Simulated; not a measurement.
**CsTlF3 (Fm-3m): band structure in Python**

Does CsTlF3 (Fm-3m) have a gap, and where are its band edges? The task is a band structure, for CsTlF3 (Fm-3m).

Program: the Python package of the program. Level of theory: DFT r2SCAN, plane waves, PAW. These are calculated values, not measurements.

**1. The system**

It takes space group Fm-3m (No. 225, cubic). The conventional cell has a = 9.560 Å, b = 9.560 Å, c = 9.560 Å, α = 90.00°, β = 90.00°, γ = 90.00°. Cs (site symmetry -43m) has 12 F at 3.39 Å as nearest neighbours. Tl (site symmetry m-3m) is surrounded by 6 F at 2.60 Å. Tl (site symmetry m-3m) is surrounded by 6 F at 2.18 Å. F (site symmetry 4mm) is surrounded by 2 Tl at 2.18 to 2.60 Å.

The script holds or builds the structure itself.

**2. The script**

Input file run_bands.py:

```python
# -*- coding: utf-8 -*-
from collections import defaultdict
import argparse

import dft
import numpy as np

parser = argparse.ArgumentParser(description="Bands of CsTlF3 along a path through the zone.")
parser.add_argument("--functional", default="r2scan", help="exchange-correlation functional")
parser.add_argument("--mesh", type=int, nargs=3, default=[4, 4, 4], help="k-point sampling")
parser.add_argument("--n-empty", type=int, required=True, help="empty bands")
args = parser.parse_args()

lattice = dft.Lattice.of(
    [0.0, 4.779973, 4.779973],
    [4.779973, 0.0, 4.779973],
    [4.779973, 4.779973, 0.0],
)
sites = [
    ("Cs", [0.75, 0.75, 0.75]),
    ("Cs", [0.25, 0.25, 0.25]),
    ("Tl", [0.5, 0.5, 0.5]),
    ("Tl", [0.0, 0.0, 0.0]),
    ("F", [0.77234, 0.22766, 0.22766]),
    ("F", [0.22766, 0.22766, 0.77234]),
    ("F", [0.22766, 0.77234, 0.77234]),
    ("F", [0.22766, 0.77234, 0.22766]),
    ("F", [0.77234, 0.22766, 0.77234]),
    ("F", [0.77234, 0.77234, 0.22766]),
]
crystal = dft.Crystal(lattice=lattice)
for symbol, position in sites:
    crystal = crystal.atom(symbol, position)

path = [
    ("K", (0.375, 0.375, 0.75)),
    ("G", (0.0, 0.0, 0.0)),
    ("L", (0.5, 0.5, 0.5)),
    ("W", (0.5, 0.25, 0.75)),
    ("X", (0.5, 0.0, 0.5)),
]
job = (
    crystal.calculation()
    .functional(args.functional)
    .basis(39 * dft.Ry)
    .kpoints(*args.mesh)
    .occupations(dft.OccupationsMethod.GAUSSIAN)
    .band_structure([point for _, point in path], intervals=8)
    .scf(extra_bands=args.n_empty)
    .density_of_states(energy_step=0.1, projected=True)
)
def show(event):
    row = event["data"]
    if event["event"] == "scf_iter" and row.get("harris_foulkes_ev") is not None:
        print(f"  iteration {row['iter']:3d}  Harris-Foulkes {row['harris_foulkes_ev']:.5f} eV  residual {row['dr2_ev']:.2e}")


res = job.session().plan().execute(on_event=show)
rep = res.report

print(f"free energy      {rep['free_energy_ev']:.5f} eV")
print(f"per atom         {rep['free_energy_ev'] / len(res.lattice.sites):.5f} eV")
print(f"SCF iterations   {rep['n_iterations']}  (converged: {rep['converged']})")

print("doubts on the final state:", rep["published_state_doubts"] or "none")
print("warnings:", sorted({n["data"]["kind"] for n in res.notices if n["data"].get("severity") in ("warning", "doubt")}) or "none")

dos = res.density_of_states()
energy = np.asarray(dos.energies_ev) - dos.fermi_ev
projected = res.projected_density_of_states()
by_shell = defaultdict(float)
for site in projected.sites:
    for shell in site.shells:
        for part in shell.curves:
            by_shell[f"{site.species} {'spdf'[shell.l]}"] += np.sum(part.g_bin_mean_per_ev, axis=0)
print("E - E_F  " + " ".join(f"{name:>7s}" for name in by_shell))
for e in np.arange(-6, 6 + 0.1, 1.0):
    print(f"{e:7.1f}  " + " ".join(f"{np.interp(e, energy, curve):7.3f}" for curve in by_shell.values()))

bands = res.band_structure()
fermi = bands.fermi_energy_ev
print(f"zero of the bands: {fermi:.3f} eV, the Fermi level found on the SCF mesh")
for spin, channel in enumerate(bands.channels):
    levels = channel.eigenvalues_ev - fermi
    crossing = [b for b in range(levels.shape[1]) if levels[:, b].min() < 0 < levels[:, b].max()]
    print(f"channel {spin}: bands that cross the Fermi level on this path:", [b + 1 for b in crossing] or "none")
    shown = crossing or sorted(np.argsort(np.abs(levels).min(axis=0))[:2])
    for k, row in zip(bands.kpoints_frac, levels[:, shown]):
        print(f"{k[0]:7.3f} {k[1]:7.3f} {k[2]:7.3f}  ", " ".join(f"{e:8.3f}" for e in row))
```

**3. Launch**

On the command line:

```bash
$ python run_bands.py --n-empty 10
```

What it wrote:

```text
  iteration   1  Harris-Foulkes -39154.47946 eV  residual 1.52e-01
  iteration   2  Harris-Foulkes -39154.58901 eV  residual 1.96e-02
  iteration   3  Harris-Foulkes -39154.58515 eV  residual 3.06e-03
  iteration   4  Harris-Foulkes -39154.58434 eV  residual 2.05e-04
  iteration   5  Harris-Foulkes -39154.58435 eV  residual 1.99e-05
  iteration   6  Harris-Foulkes -39154.58427 eV  residual 7.36e-07
  iteration   7  Harris-Foulkes -39154.58427 eV  residual 2.36e-08
free energy      -39154.58427 eV
per atom         -3915.45843 eV
SCF iterations   7  (converged: True)
doubts on the final state: none
warnings: none
E - E_F     Cs s    Cs p    Tl s    Tl p    Tl d     F s     F p
   -6.0    0.023   0.042   0.369   0.107   0.026   0.013   1.371
   -5.0    0.004   0.006   0.093   0.007   0.019   0.004   0.208
   -4.0    0.002   0.260   0.105   0.209   0.237   0.015  38.797
   -3.0    0.004   0.000   0.021   0.000   0.003   0.002   0.026
   -2.0    0.048   0.005   0.611   0.027   0.015   0.032   0.404
   -1.0    0.000   0.000   0.000   0.000   0.000   0.000   0.000
    0.0    0.000   0.000   0.000   0.000   0.000   0.000   0.000
    1.0    0.000   0.000   0.000   0.000   0.000   0.000   0.000
    2.0    0.018   0.001   0.142   0.025   0.000   0.012   0.090
    3.0    0.000   0.000   0.000   0.000   0.000   0.000   0.000
    4.0    0.000   0.000   0.000   0.032   0.000   0.002   0.001
    5.0    0.316   0.104   0.346   4.757   0.004   0.197   0.572
    6.0    0.692   0.013   0.114   0.802   0.001   0.061   0.123
zero of the bands: 5.274 eV, the Fermi level found on the SCF mesh
channel 0: bands that cross the Fermi level on this path: none
  0.375   0.375   0.750     -1.325    1.691
  0.328   0.328   0.656     -1.434    1.572
  0.281   0.281   0.562     -1.620    1.516
  0.234   0.234   0.469     -1.887    1.554
  0.188   0.188   0.375     -2.216    1.684
  0.141   0.141   0.281     -2.575    1.884
  0.094   0.094   0.188     -2.925    2.121
  0.047   0.047   0.094     -3.213    2.338
  0.000   0.000   0.000     -3.338    2.436
  0.062   0.062   0.062     -3.254    2.369
  0.125   0.125   0.125     -3.053    2.203
  0.188   0.188   0.188     -2.799    1.995
  0.250   0.250   0.250     -2.531    1.779
  0.312   0.312   0.312     -2.278    1.576
  0.375   0.375   0.375     -2.065    1.406
  0.438   0.438   0.438     -1.921    1.290
  0.500   0.500   0.500     -1.869    1.248
  0.500   0.469   0.531     -1.842    1.264
  0.500   0.438   0.562     -1.768    1.309
  0.500   0.406   0.594     -1.665    1.379
  0.500   0.375   0.625     -1.553    1.464
  0.500   0.344   0.656     -1.449    1.552
  0.500   0.312   0.688     -1.365    1.631
  0.500   0.281   0.719     -1.311    1.685
  0.500   0.250   0.750     -1.292    1.704
  0.500   0.219   0.719     -1.290    1.712
  0.500   0.188   0.688     -1.285    1.735
  0.500   0.156   0.656     -1.277    1.770
  0.500   0.125   0.625     -1.269    1.812
  0.500   0.094   0.594     -1.260    1.855
  0.500   0.062   0.562     -1.253    1.892
  0.500   0.031   0.531     -1.248    1.918
  0.500   0.000   0.500     -1.247    1.927
```

Wall time 11 s (1 thread of AMD EPYC 9R45 (Zen 5), shared host); peak memory 1.1 GiB.

**4. The run's own record**

The report of the run holds:

```
                                                                  item         value
                                                     SCF cycles in all             7
                                                       k-points solved             8
                                                           plane waves          5985
                                                                 bands            53
                                                     valence electrons            86
                                                      free energy (eV)  -39154.58427
                                                      Fermi level (eV)         5.274
lowest empty less highest filled level on the mesh, by band count (eV)         2.495
```

**5. Bands along the path**

The run's results hold a band table, bands.tsv.

bands.tsv at the labelled points (eV, zero at the valence-band top; the bands nearest the gap):

```tsv
point	band 40	band 41	band 42	band 43	band 44	band 45	band 46	band 47
K	-2.75	-2.70	-2.28	-0.08	2.94	5.49	6.14	6.28
Γ	-2.65	-2.10	-2.10	-2.09	3.68	5.20	5.20	5.20
L	-2.72	-2.48	-2.48	-0.62	2.49	6.09	6.09	6.59
W	-2.72	-2.72	-2.38	-0.05	2.95	5.71	5.71	6.42
X	-2.77	-2.65	-2.10	0.00	3.17	5.28	6.23	6.23
```

Highest filled and lowest empty level along the path:

```
distance (1/Å)  highest filled (eV)  lowest empty (eV)
          0.00                -0.08               2.94
          0.35                -0.97               2.93
          0.70                -2.09               3.68
          0.98                -1.28               3.03
          1.27                -0.62               2.49
          1.50                -0.31               2.71
          1.73                -0.05               2.95
          1.90                -0.02               3.06
          2.06                 0.00               3.17
```

**6. The density of states that the run wrote**

From dos.tsv among the run's results, states per cell in windows of 2 eV from the Fermi level (on a coarse mesh the curve is spiky, and it ends where the bands solved end):

```
from  to  states
 -10  -8   12.07
  -8  -6    3.69
  -6  -4   27.79
  -4  -2    4.96
  -2   0    1.49
   0   2    1.97
   2   4    0.03
   4   6    9.07
   6   8    8.92
```

**7. The command-line twin**

Run from a file, the same calculation prints its log.

Input file input.yaml:

```yaml
crystal:
  lattice:
    - [0.0, 4.779973, 4.779973]
    - [4.779973, 0.0, 4.779973]
    - [4.779973, 4.779973, 0.0]
  atoms:
    - { symbol: Cs, position: [0.75, 0.75, 0.75] }
    - { symbol: Cs, position: [0.25, 0.25, 0.25] }
    - { symbol: Tl, position: [0.5, 0.5, 0.5] }
    - { symbol: Tl, position: [0.0, 0.0, 0.0] }
    - { symbol: F, position: [0.77234, 0.22766, 0.22766] }
    - { symbol: F, position: [0.22766, 0.22766, 0.77234] }
    - { symbol: F, position: [0.22766, 0.77234, 0.77234] }
    - { symbol: F, position: [0.22766, 0.77234, 0.22766] }
    - { symbol: F, position: [0.77234, 0.22766, 0.77234] }
    - { symbol: F, position: [0.77234, 0.77234, 0.22766] }
basis:
  ecutwfc: 530.6220317968
kpoints:
  mp_grid: { grid: [4, 4, 4] }
  band_path:
    path:
      - [0.375, 0.375, 0.75]
      - [0.0, 0.0, 0.0]
      - [0.5, 0.5, 0.5]
      - [0.5, 0.25, 0.75]
      - [0.5, 0.0, 0.5]
    npoints: 8
hamiltonian:
  xc: r2scan
scf:
  n_extra_bands: 10
  occupations: { method: gaussian }
output:
  dos: { de: 0.1, projected: true }
```

On the command line:

```bash
$ dft run input.yaml --threads 1 --pin off --max-ram 3072MiB --backend cpu --events-out ev --progress --plain --runs-dir out
```

What it wrote (excerpt; [...] marks lines left out):

```text
Warning: RAYON_NUM_THREADS=1 ignored (pool sized by the plan → 1); use --threads N
scf.n_extra_bands = 10 over 43 filled bands (N_el = 86.0): the run solves 53 bands
[...]
Pseudopotentials: kind: paw
Pseudopotential: Cs, paw, valence charge 9, recommended cutoff 500 eV (meta_gga), Cs.paw
Pseudopotential: Tl, paw, valence charge 13, recommended cutoff 500 eV (meta_gga), Tl.paw
Pseudopotential: F, paw, valence charge 7, recommended cutoff 500 eV (meta_gga), F.paw
Functional definition: r2SCAN
[...]
Crystal: 10 atoms, lattice volume = 218.427 Å³
Basis set: ecut = 530.6220317968 eV, 5985 PW (Γ), exchange–correlation on 216×216×216 points (64 copies of the dense FFT grid, shifted against one another)
Bands: 53, of which v1, the nominal top of the filled ones, is band 43 counted from 1 (42 counted from 0)
Symmetry: 48 space group operations
Space group: Fm-3m (ITA 225), of the structure as read, at distance tolerance 6.0e-5 Å
k-points: 8 of 64
[...]
SCF iter   1: F=—  HF=-39154.479456 eV  |F-HF|=—  |Δ(HF+E_count)|=         —  Δρ=8.84e-3  dr2=1.52e-1  dr2_τ=2.08e-1  ethr=1.77e-3  ⟨swp⟩=9.0  Hψ=1783  notcnv=0  defer=12
[...]
SCF iter   7: F=-39154.584273 eV  HF=-39154.584273 eV  |F-HF|=2.21e-9  |Δ(HF+E_count)|=   4.71e-7  Δρ=3.18e-6  dr2=2.37e-8  dr2_τ=2.24e-9  ethr=1.16e-10  ⟨swp⟩=10.4  Hψ=1746  notcnv=0
[...]
NSCF: frozen V_eff on 33 k-points
SCF converged after 7 iterations
Free energy (F): -39154.584273 eV
[...]
E sigma→0 (E₀):  -39154.584273 eV
Fermi energy:    5.273959 eV
[...]
--- Band table (eV; the first three rows and the last of 8) ---
[...]
```

Run time: 10 s. Hardware: 1 thread of AMD EPYC 9R45 (Zen 5), shared host; peak memory 1.1 GiB.

Script and command line differ by 0.000 meV in the energy.

**8. What came out**

| quantity | value |
| --- | --- |
| free energy | -39154.5843 eV (-3915.4584 eV/atom) |
| gap on the path | 2.49 eV, indirect |
| valence top / conduction bottom | at X / at L |

In words: The path gives a gap of 2.49 eV, indirect (valence top at X, conduction bottom at L); points off the path could narrow it. Spin-orbit coupling is left out, which matters for the heavy elements here. What to keep in mind:
- Projections exist only for the shells that the potentials hold, some of them semicore, and samples at single energies can miss narrow peaks.
- The empty d shell of the heavier alkali and alkaline-earth atoms, which makes much of a conduction band, may have no channel.
- An opening on this mesh may only mean that it misses a point where bands touch.
- The crystal has a gap of about 2.49 eV on the mesh; bins of finite width blur the band edges.
- Spin-orbit coupling, which matters for elements this heavy, is left out.
- The structure comes from a database of computed cells and needn't be a stable or known phase.
- Gaps and levels are Kohn-Sham values on a finite set of k-points, without spin-orbit coupling.
- The computed bands are complete only to about 6.8 eV above the Fermi level; beyond that the density of states is undercounted.
